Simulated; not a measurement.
# InPt3: one crystal by all-electron and frozen-core methods, part 2 of 2

Does the method matter for InPt3? The same cell, functional and mesh are run with LAPW, all electrons, PAW with frozen cores and datasets made for this crystal.

DFT PBE; a database cell (COD). «Crystal datasets» are all-electron PAW datasets made for this crystal.

## 3. PAW with frozen cores

The input, input.yaml:

```yaml
crystal:
  lattice:
    - [3.988, 0.0, 0.0]
    - [0.0, 3.988, 0.0]
    - [0.0, 0.0, 3.988]
  atoms:
    - { symbol: In, position: [0.0, 0.0, 0.0] }
    - { symbol: Pt, position: [0.5, 0.5, 0.0] }
    - { symbol: Pt, position: [0.0, 0.5, 0.5] }
    - { symbol: Pt, position: [0.5, 0.0, 0.5] }
kpoints:
  mp_grid: { grid: [9, 9, 9] }
  band_path:
    path:
      - [0.0, 0.0, 0.0]
      - [0.0, 0.5, 0.0]
      - [0.5, 0.5, 0.0]
      - [0.0, 0.0, 0.0]
      - [0.5, 0.5, 0.5]
      - [0.0, 0.5, 0.0]
      - [0.5, 0.5, 0.5]
      - [0.5, 0.5, 0.0]
    npoints: 8
scf:
  occupations: { method: fermi_dirac, width: 0.03 }
hamiltonian:
  xc: pbe
  pseudopotentials: { kind: paw }
output:
  forces: true
  stress: true
  eigenvalues: true
  efg: { contact_densities: true }
  populations: true
  bader: true
  dos: { projected: true, de: 0.2, e_range: [-14, 8] }
```

What it wrote:

```text
In, Pt: output.efg is read without spin–orbit coupling, which moves field gradients at and beside such atoms by some per cent and up to a factor of two; PAW files take it under magnetization.noncollinear and magnetization.spin_orbit
Engine: dft
Pseudopotentials: kind: paw
Pseudopotential: In, paw, valence charge 13, recommended cutoff 420 eV (normal)
Pseudopotential: Pt, paw, valence charge 18, recommended cutoff 420 eV (normal)
Functional definition: PBE
  parameter kappa = 0.804
  parameter beta = 0.06672455060314922
  exchange = pbe_x(kappa = kappa, mu = beta*pi^2/3)
  correlation = pbe_c(beta = beta)
Crystal: 4 atoms, lattice volume = 63.426 Å³
Basis set: ecut = 420 eV, 1237 PW (Γ), exchange–correlation on 54×54×54 points (8 copies of the dense FFT grid, shifted against one another)
Bands: 41, of which v1, the nominal top of the filled ones, is band 34 counted from 1 (33 counted from 0)
Symmetry: 48 space group operations
Space group: Pm-3m (ITA 221), of the structure as read, at distance tolerance 4.0e-5 Å
k-points: 35 of 729
Non-local potential: In, projectors of the file, l = 0: 2, l = 1: 2, l = 2: 2, l = 3: 2
Non-local potential: Pt, projectors of the file, l = 0: 3, l = 1: 2, l = 2: 2, l = 3: 1
PAW form: soft (Blöchl's): semilocal exchange-correlation on the pseudo side does not see the compensation charge
PAW one-centre angular grid: In, 590 points (default); XC on 64 Gauss nodes
PAW one-centre angular grid: Pt, 590 points (default); XC on 64 Gauss nodes
Initial density: superposition of atomic densities (neutral atoms: chi_scale 0, normalization atom), corrected by the library's trained network
Initial wavefunctions: pseudopotential atomic-orbital guess
Functional: x = pbe(κ = 0.804, μ = 0.2195149727645171), c = pbe(β = 0.06672455060314922)
SCF iter   1: F=—  HF=-43168.223355 eV  |F-HF|=—  |Δ(HF+E_count)|=         —  Δρ=5.16e-3  dr2=1.49e-2  ethr=1.77e-3  ⟨swp⟩=6.3  Hψ=5260  notcnv=0  defer=1
preconditioner: auto → Kerker (q_TF=auto, 2.753 Å⁻¹)  [metal: Δε(μ)=0.007 eV  Ē_g=11.728 eV  σ=0.030 eV  W_gap=0.06  n_scr=26 (ndim 8)  ℏωp=30.6 eV  f_vac=0.000  D(μ)=2.94/eV (n_scr^D=26)]
SCF iter   2: F=—  HF=-43168.223833 eV  |F-HF|=—  |Δ(HF+E_count)|=   4.77e-4  Δρ=2.64e-3  dr2=4.49e-3  ethr=2.23e-5  ⟨swp⟩=2.0  Hψ=2233  notcnv=0  defer=27
SCF iter   3: F=—  HF=-43168.223365 eV  |F-HF|=—  |Δ(HF+E_count)|=   4.68e-4  Δρ=4.34e-4  dr2=1.85e-4  ethr=6.70e-6  ⟨swp⟩=2.2  Hψ=1808  notcnv=0  defer=27
SCF iter   4: F=—  HF=-43168.223327 eV  |F-HF|=—  |Δ(HF+E_count)|=   3.75e-5  Δρ=1.08e-4  dr2=1.47e-5  ethr=2.76e-7  ⟨swp⟩=2.2  Hψ=1755  notcnv=0  defer=27
SCF iter   5: F=—  HF=-43168.223343 eV  |F-HF|=—  |Δ(HF+E_count)|=   1.52e-5  Δρ=2.82e-5  dr2=5.25e-7  ethr=2.20e-8  ⟨swp⟩=2.1  Hψ=1850  notcnv=0  defer=27
SCF iter   6: F=-43168.223343 eV  HF=-43168.223343 eV  |F-HF|=1.13e-8  |Δ(HF+E_count)|=   3.61e-8  Δρ=7.14e-6  dr2=3.46e-8  ethr=1.49e-10  ⟨swp⟩=8.1  Hψ=6041  notcnv=0
SCF 1 converged in 6 iterations: F = -43168.223343 eV  dr2 = 3.46e-8
NSCF: frozen V_eff on 57 k-points
SCF converged after 6 iterations
Free energy (F): -43168.223343 eV
Harris-Foulkes:  -43168.223343 eV  (|F-HF|=1.13e-8)
Internal energy: -43168.214158 eV  (E = F + TS)
E sigma→0 (E₀):  -43168.218750 eV
Entropy (-TS):   -0.009185 eV (-2.296 meV/atom)
Fermi energy:    20.968296 eV
--- Per-component energies (eV) ---
  E_band       = -384.836860
  E_kinetic    = 2164.073925
  E_local      = -5490.960160  (includes V_loc(G=0)·N_el)
  E_nonlocal   = 968.063756
  E_hartree    = 2079.427409
  E_xc         = -1003.428302
  E_vxc        = -1011.810563  (∫ρ·V_xc dr)
  E_paw        = -32519.775124  (= ΣΔE_a)
  E_vpaw       = -1173.050441  (= ΣTr[D̂ρ^β])
  E_aug_tail   = 0.000616  (compensation charges beyond the density's cutoff)
  E_ewald      = -9365.616279
  E_smearing   = -0.009185  (= −TS)
  E_closure    = -0.000000  (closes the sum)
  Σ components = -43168.223343   (vs F -43168.223343, Δ=0.00e0)
--- Forces (eV/Å), atoms counted from 1 ---
  atom   1  In     0.00000000     0.00000000     0.00000000
  atom   2  Pt    -0.00000000    -0.00000000    -0.00000000
  atom   3  Pt     0.00000000    -0.00000000     0.00000000
  atom   4  Pt    -0.00000000    -0.00000000     0.00000000
  max |Σ_I F_I| component: 5.54e-29 eV/Å
--- Stress (GPa, compression-positive) ---
       10.112722       0.000000       0.000000
        0.000000      10.112722       0.000000
        0.000000       0.000000      10.112722
  P = ⅓ Tr σ = 10.1127 GPa (101.127 kbar)
--- PAW observables at the nuclei: V_zz in 10²¹ V/m², potentials from the cell's mean, atoms counted from 1 ---
  atom   1  In V_zz =    -0.000000   η = 0.0000   by run symmetry: forbidden
            electrostatic potential = -7953.689005 V   contact ρ = 1132981.628738 e/Å³
  atom   2  Pt V_zz =    -9.039693   η = 0.0000   by run symmetry: allowed
            electrostatic potential = -16126.916302 V   contact ρ = 12084454.985802 e/Å³
  atom   3  Pt V_zz =    -9.039693   η = 0.0000   by run symmetry: allowed
            electrostatic potential = -16126.916302 V   contact ρ = 12084454.985802 e/Å³
  atom   4  Pt V_zz =    -9.039693   η = 0.0000   by run symmetry: allowed
            electrostatic potential = -16126.916302 V   contact ρ = 12084454.985802 e/Å³
--- Band table (eV; the first three rows and the last of 35) ---
  k-point 0: bands = ["-77.1912", "-77.1650", "-77.1650", "-31.5633", "-31.5633", "-31.5633", "-31.3952", "-31.3952", "-31.3952", "-31.2965", "-31.2965", "-31.2965", "6.5780", "6.5780", "6.6408", "6.6408", "6.6408", "10.3825", "14.2692", "15.7618", "15.7618", "15.7618", "15.9531", "15.9531", "18.9244", "18.9244", "18.9244", "20.1248", "20.1248", "20.9839", "21.2956", "21.2956", "21.2956", "21.4785", "21.4785", "21.4785", "26.7339", "28.0805", "28.0805", "30.2251", "30.2251"]
  k-point 1: bands = ["-77.1905", "-77.1657", "-77.1650", "-31.5588", "-31.5588", "-31.5557", "-31.3964", "-31.3964", "-31.3955", "-31.3049", "-31.2999", "-31.2999", "6.5863", "6.5951", "6.6428", "6.6484", "6.6484", "10.5319", "14.3634", "15.7843", "15.8174", "15.8174", "15.8684", "16.0638", "18.7055", "18.7055", "18.8696", "19.9111", "20.1153", "20.6524", "20.6524", "20.7278", "20.8503", "21.4789", "22.3502", "22.3502", "26.7430", "28.0291", "28.4567", "30.2973", "30.2973"]
  k-point 2: bands = ["-77.1885", "-77.1677", "-77.1650", "-31.5465", "-31.5465", "-31.5337", "-31.4004", "-31.4004", "-31.3963", "-31.3292", "-31.3086", "-31.3086", "6.6073", "6.6384", "6.6480", "6.6679", "6.6679", "10.9733", "14.6010", "15.5833", "15.8446", "15.9696", "15.9696", "16.3848", "18.2699", "18.2699", "18.7286", "19.1699", "19.8984", "20.0024", "20.0024", "20.0526", "20.5007", "21.4799", "23.5483", "23.5483", "26.0971", "27.8922", "29.9315", "29.9797", "29.9797"]
  k-point 34: bands = ["-77.1742", "-77.1734", "-77.1734", "-31.6458", "-31.5277", "-31.5269", "-31.5269", "-31.3197", "-31.3197", "-31.3052", "-31.3052", "-31.3052", "6.5877", "6.5877", "6.5883", "6.7831", "6.7831", "13.1428", "15.0440", "15.2154", "15.2154", "17.3315", "17.3315", "17.4502", "18.0899", "18.4349", "18.4349", "19.0530", "19.0530", "19.2656", "19.6334", "19.6334", "20.5902", "21.0475", "21.1979", "21.1979", "24.3925", "25.3249", "25.3249", "25.9128", "34.6549"]
--- Löwdin populations: 4 sites ---
  site symbol       q [e]
     0     In     13.3677
     1     Pt     17.7421
     2     Pt     17.7421
     3     Pt     17.7421
  spilling = 0.006058 (of n_electrons = 67.000000)
--- Bader charges: 4 sites ---
  site symbol  charge [e]  shift [e]
     0     In      1.0744     0.0012
     1     Pt     -0.3581     0.0004
     2     Pt     -0.3581     0.0004
     3     Pt     -0.3581     0.0004
  estimated error of the sums over rays = 1.4e-4 e
```

Run time: 27 s. Hardware: 1 thread, shared host.

Result: pressure 10.11 GPa; no gap; Vzz In1 0 (by symmetry or below 0.004), Pt2 -9.04 (η = 0.00) (10²¹ V/m²).

```
atom  Bader charge (e)  basin volume (Å³)
 In1             +1.07              12.63
 Pt2             -0.36              16.93
```

## 4. Datasets made for this crystal

input.yaml, as its differences from that of step 3:

```diff
@@ -27,3 +27,3 @@
   xc: pbe
-  pseudopotentials: { kind: paw }
+  pseudopotentials: { kind: all_electron, datasets: crystal }
 output:
@@ -33,4 +33 @@
   efg: { contact_densities: true }
-  populations: true
-  bader: true
-  dos: { projected: true, de: 0.2, e_range: [-14, 8] }
```

What it wrote:

```text
hamiltonian.pseudopotentials.datasets: crystal makes datasets for this crystal and solves the spheres of its atoms anew in each pass: cutoff 260.0 eV, the density's 1040.0 eV; for an error of 0.50 meV an atom under PBE, 2.0 meV for the cell; an energy difference from a run of another recipe may be off by several times the error for the cell, under r2SCAN by more, where some 0.1 meV an atom stays at smaller errors; In in spheres of 1.376 Å, 13 of its electrons in bands, 8 on its site; Pt in spheres of 1.376 Å, 10 of its electrons in bands, 8 on its site; only band paths and densities of states list, in semicore columns, the levels of the semicore shells that are solved separately: 4s of In, 4p of In, 5s of Pt, 5p of Pt
band count auto-derived: 28 (N_el = 43.0; filled up to band 22; 26 by the electrons, moments and atoms)
In, Pt: output.efg is read without spin–orbit coupling, which moves field gradients at and beside such atoms by some per cent and up to a factor of two; PAW files take it under magnetization.noncollinear and magnetization.spin_orbit
[... 2 set-up lines as earlier in the session ...]
Pseudopotential: In, paw, valence charge 21, recommended cutoff 260 eV (normal), Koelling and Harmon's equation, gaussian nucleus
Pseudopotential: Pt, paw, valence charge 18, recommended cutoff 260 eV (normal), Koelling and Harmon's equation, gaussian nucleus
[... 5 set-up lines as earlier in the session ...]
Crystal: 4 atoms, lattice volume = 63.426 Å³
Basis set: ecut = 260 eV, 619 PW (Γ), exchange–correlation on 48×48×48 points (8 copies of the dense FFT grid, shifted against one another)
Bands: 28, of which v1, the nominal top of the filled ones, is band 22 counted from 1 (21 counted from 0)
[... 2 set-up lines as earlier in the session ...]
k-points: 35 of 729
Non-local potential: In, projectors of the file, l = 0: 1, l = 1: 1, l = 2: 2
Non-local potential: Pt, projectors of the file, l = 0: 1, l = 1: 1, l = 2: 2
[... 1 set-up line as earlier in the session ...]
PAW one-centre angular grid: In, 590 points (default); XC on its mesh's 1869 points in the sphere
PAW one-centre angular grid: Pt, 590 points (default); XC on its mesh's 1817 points in the sphere
Initial density: superposition of atomic densities (neutral atoms: chi_scale 0, normalization atom)
[... 2 set-up lines as earlier in the session ...]
iter 1 solved again at ethr=1.26e-2 eV; its pass at ethr=1.00e-1 eV (dr2=5.44e0 eV) is discarded
SCF iter   1: F=—  HF=-1662920.504345 eV  |F-HF|=—  |Δ(HF+E_count)|=         —  Δρ=9.43e-2  dr2=5.59e0  ethr=1.26e-2  ⟨swp⟩=2.1  Hψ=4971  notcnv=0
preconditioner: auto → Kerker (q_TF=auto, 2.557 Å⁻¹)  [metal: Δε(μ)=0.037 eV  Ē_g=10.713 eV  σ=0.030 eV  W_gap=0.29  n_scr=18 (ndim 8)  ℏωp=30.6 eV  f_vac=0.000  D(μ)=2.65/eV (n_scr^D=26)]
SCF iter   2: F=—  HF=-1662919.697356 eV  |F-HF|=—  |Δ(HF+E_count)|=   8.07e-1  Δρ=5.07e-2  dr2=1.64e0  ethr=1.26e-2  ⟨swp⟩=2.0  Hψ=1960  notcnv=0
SCF iter   3: F=—  HF=-1662919.194788 eV  |F-HF|=—  |Δ(HF+E_count)|=   5.03e-1  Δρ=1.56e-2  dr2=1.80e-1  ethr=3.82e-3  ⟨swp⟩=3.1  Hψ=2424  notcnv=0
iter 4 solved again at ethr=4.00e-5 eV; its pass at ethr=4.18e-4 eV (dr2=1.72e-2 eV) is discarded
SCF iter   4: F=—  HF=-1662919.276235 eV  |F-HF|=—  |Δ(HF+E_count)|=   8.14e-2  Δρ=4.21e-3  dr2=1.76e-2  ethr=4.00e-5  ⟨swp⟩=2.0  Hψ=4390  notcnv=0
SCF iter   5: F=—  HF=-1662919.275601 eV  |F-HF|=—  |Δ(HF+E_count)|=   6.35e-4  Δρ=1.73e-3  dr2=3.53e-3  ethr=4.00e-5  ⟨swp⟩=2.3  Hψ=1931  notcnv=0  defer=1
SCF iter   6: F=—  HF=-1662919.274900 eV  |F-HF|=—  |Δ(HF+E_count)|=   7.01e-4  Δρ=4.92e-4  dr2=2.28e-4  ethr=8.22e-6  ⟨swp⟩=2.2  Hψ=2147  notcnv=0
SCF iter   7: F=—  HF=-1662919.274824 eV  |F-HF|=—  |Δ(HF+E_count)|=   7.59e-5  Δρ=3.10e-4  dr2=5.78e-5  ethr=5.30e-7  ⟨swp⟩=3.0  Hψ=2176  notcnv=0
SCF iter   8: F=—  HF=-1662919.274797 eV  |F-HF|=—  |Δ(HF+E_count)|=   2.70e-5  Δρ=9.50e-5  dr2=6.99e-6  ethr=1.34e-7  ⟨swp⟩=3.0  Hψ=2246  notcnv=0
SCF iter   9: F=—  HF=-1662919.274797 eV  |F-HF|=—  |Δ(HF+E_count)|=   4.41e-7  Δρ=2.70e-5  dr2=5.91e-7  ethr=1.63e-8  ⟨swp⟩=2.3  Hψ=1754  notcnv=0
SCF iter  10: F=-1662919.274797 eV  HF=-1662919.274797 eV  |F-HF|=1.30e-8  |Δ(HF+E_count)|=   6.64e-8  Δρ=5.95e-6  dr2=2.34e-8  ethr=1.37e-9  ⟨swp⟩=3.0  Hψ=1855  notcnv=0
SCF 1 converged in 10 iterations: F = -1662919.274825 eV  dr2 = 2.34e-8
  Residual-converged pass: ⟨swp⟩=3.0  Hψ=2237  notcnv=0  max |occ|·‖R‖ = 6.4e-6 eV (tolerance 6.7e-6 eV)  dr2=2.38e-8  dr2_onsite=1.82e-8  max |Δocc| = 4.0e-11
NSCF: frozen V_eff on 57 k-points
SCF converged after 10 iterations
Free energy (F): -1662919.274825 eV
Harris-Foulkes:  -1662919.274825 eV  (|F-HF|=1.30e-8)
Internal energy: -1662919.265651 eV  (E = F + TS)
E sigma→0 (E₀):  -1662919.270238 eV
Entropy (-TS):   -0.009174 eV (-2.294 meV/atom)
Past the cutoff: the bands carry plane waves up to 1.75 times it, of which those up to 1.5 times it add -0.000445 eV an atom, each by itself; the spheres take 0.000462 eV an atom off the energy for waves past 1.75 times it
By the cutoff:   a pressure is off by up to 0.011 GPa (1.2 times the spheres' own share and the shells' term, over an atom's volume, and 0.004 GPa: a bound that held against runs at twice the plane waves)
Past the cutoffs: a stress includes 0.0049 GPa for waves and charges beyond them, in addition to the slope of what the spheres take
In the spheres:  the bands' charges fall short by 1.0e-6 e at most (sound up to 1e-3), those of shells solved beside the bands by 4.9e-7 e (sound up to 5e-4)
Fermi energy:    26.240902 eV
--- Per-component energies (eV) ---
  The terms above E_closure are by the made datasets' own strengths, without shells solved beside the bands.
--- Forces (eV/Å), atoms counted from 1 ---
  atom   1  In    -0.00000000    -0.00000000    -0.00000000
  atom   2  Pt     0.00000000    -0.00000000     0.00000000
  atom   3  Pt     0.00000000     0.00000000     0.00000000
  atom   4  Pt     0.00000000    -0.00000000     0.00000000
  max |Σ_I F_I| component: 2.39e-29 eV/Å
--- Stress (GPa, compression-positive) ---
       10.094454      -0.000000       0.000000
       -0.000000      10.094454       0.000000
        0.000000       0.000000      10.094454
  P = ⅓ Tr σ = 10.0945 GPa (100.945 kbar)
  It holds what live shells' own plane waves past their cutoff add
--- PAW observables at the nuclei: V_zz in 10²¹ V/m², potentials from the cell's mean, atoms counted from 1 ---
  atom   1  In V_zz =    -0.000000   η = 0.0000   by run symmetry: forbidden
            electrostatic potential = -7953.469254 V   contact ρ = 1132922.738560 e/Å³
  atom   2  Pt V_zz =    -9.335113   η = 0.0000   by run symmetry: allowed
            electrostatic potential = -16126.936008 V   contact ρ = 12077524.615284 e/Å³
  atom   3  Pt V_zz =    -9.335113   η = 0.0000   by run symmetry: allowed
            electrostatic potential = -16126.936009 V   contact ρ = 12077524.615307 e/Å³
  atom   4  Pt V_zz =    -9.335113   η = 0.0000   by run symmetry: allowed
            electrostatic potential = -16126.936010 V   contact ρ = 12077524.615322 e/Å³
--- Band table (eV; the first three rows and the last of 35) ---
  k-point 0: bands = ["11.8391", "11.8391", "11.9017", "11.9017", "11.9017", "15.6551", "19.5403", "21.0344", "21.0344", "21.0344", "21.2248", "21.2248", "24.1976", "24.1976", "24.1976", "25.3972", "25.3972", "26.2571", "26.5674", "26.5674", "26.5674", "26.7518", "26.7518", "26.7518", "32.0071"]
  k-point 1: bands = ["11.8474", "11.8561", "11.9037", "11.9093", "11.9093", "15.8045", "19.6345", "21.0569", "21.0900", "21.0900", "21.1401", "21.3355", "23.9788", "23.9788", "24.1426", "25.1836", "25.3877", "25.9249", "25.9249", "25.9995", "26.1234", "26.7522", "27.6226", "27.6226", "32.0151"]
  k-point 2: bands = ["11.8683", "11.8993", "11.9088", "11.9287", "11.9287", "16.2459", "19.8721", "20.8553", "21.1171", "21.2421", "21.2421", "21.6566", "23.5432", "23.5432", "24.0014", "24.4424", "25.1700", "25.2750", "25.2750", "25.3249", "25.7736", "26.7532", "28.8204", "28.8204", "31.3675"]
  k-point 34: bands = ["11.8488", "11.8488", "11.8494", "12.0436", "12.0436", "18.4157", "20.3156", "20.4870", "20.4870", "22.6053", "22.6053", "22.7240", "23.3625", "23.7078", "23.7078", "24.3255", "24.3255", "24.5377", "24.9064", "24.9064", "25.8609", "26.3209", "26.4712", "26.4712", "29.6657"]
```

It took 29 s on 1 thread, shared host.

This run gives: pressure 10.09 GPa; no gap; Vzz In1 0 (by symmetry or below 0.004), Pt2 -9.34 (η = 0.00) (10²¹ V/m²).

```
atom  contact density (e/Å³)
 In1                 1132923
 Pt2            1.207752e+07
```

## 5. The methods compared

| method | pressure (GPa) | Vzz Pt2 (10²¹ V/m²) | SCF cycles, all passes |
| --- | --- | --- | --- |
| LAPW | 10.09 | – | 11 |
| PAW | 10.11 | -9.04 | 6 |
| crystal datasets | 10.09 | -9.34 | 10 |

## 6. Outcome

The summary covers parts 1 to 2.

| quantity | value |
| --- | --- |
| pressure | LAPW 10.09, PAW 10.11, crystal datasets 10.09 GPa |
| gap (LAPW) | none |
| Bader charges (PAW) | In1 +1.07, Pt2 -0.36 e |

**Reading.** At this geometry the cell is under compression of 10.1 GPa, so it would expand if let go. With 147 electrons in the bands of a cell, and no spin, a band must be partly filled: it is a metal at this level. Within 0.3 eV of the Fermi level the largest projected share is Pt 5d (86 %). The projection holds only the free atom's occupied shells (In 5s, In 5p, Pt 6s, Pt 5d in this range). The field gradient at Pt2, the largest by crystal datasets, is -9.04 by PAW and -9.34 by crystal datasets (10²¹ V/m²), within 5 %. No spin–orbit coupling: at heavy atoms the gradients can be off by tens of per cent for that reason. PAW lies +0.02 GPa from LAPW in pressure. The price, with the outputs that each input asks for: 95 s for LAPW against 27 s for PAW, about 4 to one. Spin-orbit coupling is left out, though the cell holds Pt; in elements this heavy it can shift bands and gaps by tenths of an eV.
